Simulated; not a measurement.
# HBrCl (doublet): correlated methods under varied settings at distance Cl1–H2 along a hydrogen transfer = 1.279 Å

What do other methods and options give for HBrCl (doublet) at this geometry, and how long do they take?

Method: the settings change from run to run; program: unnamed code, Gaussian basis.

15 further runs of the same task are left out: 14 that didn't finish, 1 set aside as unsound or not needed.

### Step 1. What is computed

The geometry derives from fragments relaxed apart (PBE0/def2-TZVP) and kept rigid, so it is no stationary point. A hydrogen atom is moved between rigid fragments. No spin-orbit coupling is included. The filled d shell of Br may be among the frozen orbitals whatever the setting's name suggests; the logs give the count.

3 atoms, charge 0, spin multiplicity 2.

Atoms are counted from 1 here; the program's logs count them from 0.

Bond lengths: Cl1–H2 1.279 Å.

### Step 2. CISDTQ/STO-3G

Input file in.yaml:

```yaml
crystal:
  periodic: [false, false, false]
  atoms:
    - {symbol: Cl, position_ang: [0.000000, 0.000000, -1.478600]}
    - {symbol: H, position_ang: [0.000000, 0.000000, -0.199800]}
    - {symbol: Br, position_ang: [0.000000, 0.000000, 1.678400]}
basis:
  gaussian: {orbitals: STO-3G}
magnetization: {spin_polarized: false, initial_magnetization: 1}
correlation: {active_space: {ras: {orbitals: [7, 1, 1], electrons: 15, max_holes: 4, max_particles: 4}, fixed_orbitals: true}}
```

Launch:

```
$ dft run in.yaml --threads 1 --pin off --events-out ev --progress --plain --max-ram 2393MiB
```

The log of the run:

```text
Functional definition: HF
  name "HF"
  cite "Fock, Z. Phys. 61, 126 (1930) doi:10.1007/BF01340294"
  parent pbe
  exchange = exact_x
  correlation = 0
282 factors; integrals over basis functions are off by at most 2.4e-5 eV
mean field evaluation 1: about -81627.1241 eV, gradient 1.0e1 eV
mean field evaluation 2: about -81627.1397 eV, gradient 1.0e1 eV
mean field evaluation 4: about -81627.7071 eV, gradient 3.0e-1 eV
mean field evaluation 8: about -81627.7109 eV, gradient 9.1e-7 eV
mean field evaluation 16: about -81627.7109 eV, gradient 1.1e-3 eV
mean field evaluation 32: about -81627.7110 eV, gradient 2.4e-2 eV
mean field -81627.71092822 eV, -2999.7630473625 hartree, gradient 6.3e-7 eV, S^2 0.750000; 8 other end points of the search recorded, 0 dependent functions left out
reference -81627.71092822 eV, -2999.7630473625 hartree; 27, 26 occupied and 1, 2 virtual orbitals, 282 factors
state -81628.14658529 eV, -2999.7790574645 hartree
Total energy: -81628.14658529 eV, -2999.7790574645 hartree
```

It took 0.39 s on 1 thread of Arm Neoverse V1, shared host.

From the report: 82 determinants.

### Step 3. MP2 on UHF/6-31G

Input file in.yaml:

```yaml
crystal:
  periodic: [false, false, false]
  atoms:
    - {symbol: Cl, position_ang: [0.000000, 0.000000, -1.478600]}
    - {symbol: H, position_ang: [0.000000, 0.000000, -0.199800]}
    - {symbol: Br, position_ang: [0.000000, 0.000000, 1.678400]}
basis:
  gaussian: {orbitals: 6-31G}
magnetization: {spin_polarized: true, initial_magnetization: 1}
correlation: {method: mp2, electrons: outside_noble_gas}
```

Launched as before.

The log of the run:

```text
Functional definition: HF
  name "HF"
  cite "Fock, Z. Phys. 61, 126 (1930) doi:10.1007/BF01340294"
  parent pbe
  exchange = exact_x
  correlation = 0
431 factors; integrals over basis functions are off by at most 7.9e-4 eV
mean field evaluation 1: about -82505.4219 eV, gradient 9.3e0 eV
mean field evaluation 2: about -82505.4390 eV, gradient 9.3e0 eV
mean field evaluation 4: about -82506.3257 eV, gradient 9.1e-1 eV
mean field evaluation 8: about -82506.3401 eV, gradient 6.9e-4 eV
mean field evaluation 16: about -82506.2903 eV, gradient 1.2e0 eV
mean field evaluation 32: about -82506.2475 eV, gradient 2.8e0 eV
mean field -82506.34015409 eV, -3032.0520758568 hartree, gradient 2.6e-6 eV, S^2 0.760004; 8 other end points of the search recorded, 0 dependent functions left out
19 core orbitals not correlated: weight in the atoms' cores, before any rotation towards them, 1.000 or more for the frozen orbitals, at most 0.000 for the correlated occupied ones
reference -82506.34015409 eV, -3032.0520758568 hartree; 8, 7 occupied and 17, 18 virtual orbitals, 431 factors
second order -2.09292642 eV of doubles, -0.00000000 eV of singles
Total energy: -82508.43308051 eV, -3032.1289894840 hartree
```

Run time: 1.4 s. Hardware: 1 thread of Arm Neoverse V1, shared host.

From the report: ⟨S²⟩ of the determinant 0.760 (pure doublet: 0.75).

### Step 4. CISD/pcseg-2

Input file in.yaml:

```yaml
crystal:
  periodic: [false, false, false]
  atoms:
    - {symbol: Cl, position_ang: [0.000000, 0.000000, -1.478600]}
    - {symbol: H, position_ang: [0.000000, 0.000000, -0.199800]}
    - {symbol: Br, position_ang: [0.000000, 0.000000, 1.678400]}
basis:
  gaussian: {orbitals: pcseg-2}
magnetization: {spin_polarized: false, initial_magnetization: 1}
correlation: {active_space: {ras: {orbitals: [7, 1, 64], electrons: 15, max_holes: 2, max_particles: 2}, fixed_orbitals: true}}
```

The command is unchanged.

The log of the run:

```text
Functional definition: HF
  name "HF"
  cite "Fock, Z. Phys. 61, 126 (1930) doi:10.1007/BF01340294"
  parent pbe
  exchange = exact_x
  correlation = 0
580 factors; integrals over basis functions are off by at most 1.2e-3 eV
mean field evaluation 1: about -82517.3844 eV, gradient 1.1e1 eV
mean field evaluation 2: about -82517.3862 eV, gradient 1.1e1 eV
mean field evaluation 4: about -82518.1453 eV, gradient 1.7e0 eV
mean field evaluation 8: about -82518.1639 eV, gradient 9.2e-2 eV
mean field evaluation 16: about -82518.0554 eV, gradient 5.1e0 eV
mean field evaluation 32: about -82518.1841 eV, gradient 1.3e-6 eV
mean field evaluation 64: about -82518.1836 eV, gradient 2.9e-1 eV
mean field evaluation 96: about -82516.9282 eV, gradient 1.5e1 eV
mean field -82518.18405987 eV, -3032.4873313662 hartree, gradient 1.4e-6 eV, S^2 0.750000; 9 other end points of the search recorded, 0 dependent functions left out
reference -82518.18405987 eV, -3032.4873313662 hartree; 27, 26 occupied and 64, 65 virtual orbitals, 580 factors
state -82527.47883518 eV, -3032.8289080585 hartree
Total energy: -82527.47883518 eV, -3032.8289080585 hartree
```

It took 29 s on 1 thread of Arm Neoverse V1, shared host; peak memory 0.27 GiB.

From the report: 136,126 determinants.

### Step 5. CCSD(T)/6-31G

Input file in.yaml:

```yaml
crystal:
  periodic: [false, false, false]
  atoms:
    - {symbol: Cl, position_ang: [0.000000, 0.000000, -1.478600]}
    - {symbol: H, position_ang: [0.000000, 0.000000, -0.199800]}
    - {symbol: Br, position_ang: [0.000000, 0.000000, 1.678400]}
basis:
  gaussian: {orbitals: 6-31G, fitting: {mean_field: def2-universal-jkfit}}
magnetization: {spin_polarized: false, initial_magnetization: 1}
hamiltonian: {xc: {name: B3LYP}}
correlation: {method: ccsd_t, electrons: outside_noble_gas, diis_vectors: 2}
```

Same command.

The log of the run:

```text
Functional definition: B3LYP
  name "B3LYP"
  cite "Stephens, Devlin, Chabalowski & Frisch, J. Phys. Chem. 98, 11623 (1994) doi:10.1021/j100096a001"
  cite "Becke, Phys. Rev. A 38, 3098 (1988) doi:10.1103/PhysRevA.38.3098"
  cite "Lee, Yang & Parr, Phys. Rev. B 37, 785 (1988) doi:10.1103/PhysRevB.37.785"
  cite "Vosko, Wilk & Nusair, Can. J. Phys. 58, 1200 (1980) doi:10.1139/p80-159"
  parameter a0 = 0.2
  parameter ax = 0.72
  parameter ac = 0.81
  exchange = (1 - a0 - ax)*slater_x + ax*b88_x + a0*exact_x
  correlation = (1 - ac)*vwn_rpa_c + ac*lyp_c
412 factors; integrals over basis functions are off by at most 3.2e-2 eV
mean field evaluation 1: about -82573.4332 eV, gradient 1.3e1 eV
mean field evaluation 2: about -82573.4328 eV, gradient 1.3e1 eV
mean field evaluation 4: about -82573.6373 eV, gradient 8.9e0 eV
mean field evaluation 8: about -82570.0954 eV, gradient 2.4e1 eV
mean field evaluation 16: about -82574.0053 eV, gradient 5.0e-2 eV
mean field evaluation 32: about -82573.9408 eV, gradient 2.5e0 eV
mean field evaluation 64: about -82574.0124 eV, gradient 3.4e-1 eV
mean field evaluation 96: about -82573.9984 eV, gradient 3.6e-1 eV
mean field evaluation 128: about -82574.0137 eV, gradient 2.9e-1 eV
mean field evaluation 160: about -82574.0151 eV, gradient 1.9e-1 eV
mean field -82574.01811329 eV, -3034.5391949836 hartree, gradient 1.8e-6 eV, S^2 0.750000; 14 other end points of the search recorded, 0 dependent functions left out
mean field evaluation 192: about -82506.2941 eV, gradient 8.0e-2 eV
19 core orbitals not correlated: weight in the atoms' cores, before any rotation towards them, 1.000 or more for the frozen orbitals, at most 0.000 for the correlated occupied ones
reference -82505.89081235 eV, -3032.0355628523 hartree; 8, 7 occupied and 17, 18 virtual orbitals, 412 factors
second order -2.22295807 eV of doubles, -0.20009213 eV of singles
cycle   1  -2.67249040 eV  change   -2.5e-1 eV  update   4.0e-2
cycle   2  -2.76461725 eV  change   -9.2e-2 eV  update   1.5e-2
cycle   3  -2.78527701 eV  change   -2.1e-2 eV  update   7.2e-3
cycle   4  -2.78866718 eV  change   -3.4e-3 eV  update   5.7e-3
cycle   5  -2.78842897 eV  change    2.4e-4 eV  update   5.2e-3
cycle   6  -2.78966441 eV  change   -1.2e-3 eV  update   4.9e-3
cycle   7  -2.78986519 eV  change   -2.0e-4 eV  update   4.7e-3
cycle   8  -2.79212883 eV  change   -2.3e-3 eV  update   4.6e-3
cycle   9  -2.79470913 eV  change   -2.6e-3 eV  update   4.4e-3
cycle  10  -2.80288829 eV  change   -8.2e-3 eV  update   4.0e-3
cycle  11  -2.80944227 eV  change   -6.6e-3 eV  update   3.0e-3
cycle  12  -2.81290076 eV  change   -3.5e-3 eV  update   1.8e-3
cycle  13  -2.81421698 eV  change   -1.3e-3 eV  update   1.2e-3
cycle  14  -2.81460548 eV  change   -3.9e-4 eV  update   7.6e-4
cycle  15  -2.81447495 eV  change    1.3e-4 eV  update   5.3e-4
cycle  16  -2.81436939 eV  change    1.1e-4 eV  update   4.3e-4
cycle  17  -2.81426005 eV  change    1.1e-4 eV  update   3.8e-4
cycle  18  -2.81418348 eV  change    7.7e-5 eV  update   3.5e-4
cycle  19  -2.81407070 eV  change    1.1e-4 eV  update   3.3e-4
cycle  20  -2.81389764 eV  change    1.7e-4 eV  update   3.0e-4
cycle  21  -2.81371016 eV  change    1.9e-4 eV  update   2.7e-4
cycle  22  -2.81342393 eV  change    2.9e-4 eV  update   2.3e-4
cycle  23  -2.81310570 eV  change    3.2e-4 eV  update   1.8e-4
cycle  24  -2.81289505 eV  change    2.1e-4 eV  update   1.3e-4
cycle  25  -2.81280494 eV  change    9.0e-5 eV  update   8.3e-5
cycle  26  -2.81276670 eV  change    3.8e-5 eV  update   4.9e-5
cycle  27  -2.81275763 eV  change    9.1e-6 eV  update   3.7e-5
cycle  28  -2.81276144 eV  change   -3.8e-6 eV  update   3.4e-5
cycle  29  -2.81277435 eV  change   -1.3e-5 eV  update   3.1e-5
cycle  30  -2.81278336 eV  change   -9.0e-6 eV  update   2.8e-5
cycle  31  -2.81279162 eV  change   -8.3e-6 eV  update   2.6e-5
cycle  32  -2.81280034 eV  change   -8.7e-6 eV  update   2.5e-5
cycle  33  -2.81282428 eV  change   -2.4e-5 eV  update   2.4e-5
cycle  34  -2.81285541 eV  change   -3.1e-5 eV  update   1.9e-5
cycle  35  -2.81288108 eV  change   -2.6e-5 eV  update   1.3e-5
cycle  36  -2.81289377 eV  change   -1.3e-5 eV  update   8.1e-6
perturbative correction -0.02840750 eV, -0.0010439565 hartree
Total energy: -82508.73211362 eV, -3032.1399787482 hartree
```

Wall time 16 s (1 thread of Arm Neoverse V1, shared host).

From the report: correlation -2.8413 eV; T1 0.097; largest double amplitude 0.06. The orbitals are Kohn-Sham ones, so correlation energy and T1 don't compare with those on Hartree-Fock orbitals.

### Step 6. CCSDT on ROHF/STO-3G

Input file in.yaml:

```yaml
crystal:
  periodic: [false, false, false]
  atoms:
    - {symbol: Cl, position_ang: [0.000000, 0.000000, -1.478600]}
    - {symbol: H, position_ang: [0.000000, 0.000000, -0.199800]}
    - {symbol: Br, position_ang: [0.000000, 0.000000, 1.678400]}
basis:
  gaussian: {orbitals: STO-3G}
magnetization: {spin_polarized: false, initial_magnetization: 1}
correlation: {method: ccsdt, electrons: outside_noble_gas}
accuracy: high
```

The command is unchanged.

The log of the run:

```text
Functional definition: HF
  name "HF"
  cite "Fock, Z. Phys. 61, 126 (1930) doi:10.1007/BF01340294"
  parent pbe
  exchange = exact_x
  correlation = 0
364 factors; integrals over basis functions are off by at most 1.5e-8 eV
mean field evaluation 1: about -81627.0979 eV, gradient 1.0e1 eV
mean field evaluation 2: about -81627.1359 eV, gradient 1.0e1 eV
mean field evaluation 4: about -81627.7091 eV, gradient 3.0e-1 eV
mean field evaluation 8: about -81627.7109 eV, gradient 8.4e-7 eV
mean field evaluation 16: about -81627.6586 eV, gradient 3.0e-1 eV
mean field evaluation 32: about -81627.5001 eV, gradient 7.0e-5 eV
mean field evaluation 64: about -81627.6897 eV, gradient 1.7e0 eV
mean field evaluation 96: about -81627.7112 eV, gradient 2.4e-2 eV
mean field -81627.71094727 eV, -2999.7630480624 hartree, gradient 3.0e-9 eV, S^2 0.750000; 8 other end points of the search recorded, 0 dependent functions left out
mean field evaluation 128: about -81627.5443 eV, gradient 2.0e-1 eV
determinant -81627.71094727 eV, -2999.7630480624 hartree, with singles and doubles -81628.14648248 eV, -2999.7790536863 hartree
determinant -81627.50005897 eV, -2999.7552980606 hartree, with singles and doubles -81628.06055127 eV, -2999.7758957724 hartree
determinant -81627.71094727 eV, -2999.7630480624 hartree, with singles and doubles -81628.14646293 eV, -2999.7790529678 hartree
determinant -81627.50005897 eV, -2999.7552980606 hartree, with singles and doubles -81628.06060236 eV, -2999.7758976500 hartree
mean field evaluation 160: about -81627.7109 eV, gradient 1.1e-8 eV
19 core orbitals not correlated: weight in the atoms' cores, before any rotation towards them, 1.000 or more for the frozen orbitals, at most 0.000 for the correlated occupied ones
reference -81627.71094727 eV, -2999.7630480624 hartree; 8, 7 occupied and 1, 2 virtual orbitals, 364 factors
second order -0.30895807 eV of doubles, -0.00311782 eV of singles
cycle   1  -0.39280732 eV  change   -8.1e-2 eV  update   2.2e-2
cycle   2  -0.43516039 eV  change   -4.2e-2 eV  update   8.5e-3
cycle   3  -0.43555863 eV  change   -4.0e-4 eV  update   1.4e-3
cycle   4  -0.43557611 eV  change   -1.7e-5 eV  update   7.4e-4
cycle   5  -0.43567500 eV  change   -9.9e-5 eV  update   4.3e-4
cycle   6  -0.43565683 eV  change    1.8e-5 eV  update   1.1e-4
cycle   7  -0.43566267 eV  change   -5.8e-6 eV  update   4.1e-5
cycle   8  -0.43566002 eV  change    2.6e-6 eV  update   1.1e-5
cycle   9  -0.43565934 eV  change    6.8e-7 eV  update   4.0e-6
cycle  10  -0.43565976 eV  change   -4.2e-7 eV  update   1.0e-6
cycle  11  -0.43565981 eV  change   -4.5e-8 eV  update   2.2e-7
cycle  12  -0.43565972 eV  change    8.9e-8 eV  update   4.3e-8
cycle  13  -0.43565973 eV  change   -1.4e-8 eV  update   1.3e-8
cycle  14  -0.43565973 eV  change    7.6e-9 eV  update   6.6e-9
cycle  15  -0.43565978 eV  change   -5.0e-8 eV  update   2.3e-8
cycle  16  -0.43565980 eV  change   -2.3e-8 eV  update   7.2e-9
cycle  17  -0.43565981 eV  change   -6.3e-9 eV  update   1.8e-9
cycle  18  -0.43565981 eV  change  -4.4e-10 eV  update  3.5e-10
Total energy: -81628.14660707 eV, -2999.7790582649 hartree
```

Wall time 1.2 s (1 thread of Arm Neoverse V1, shared host).

From the report: correlation -0.4357 eV; T1 0.004; largest double amplitude 0.07.

[end of part 1 of 2]
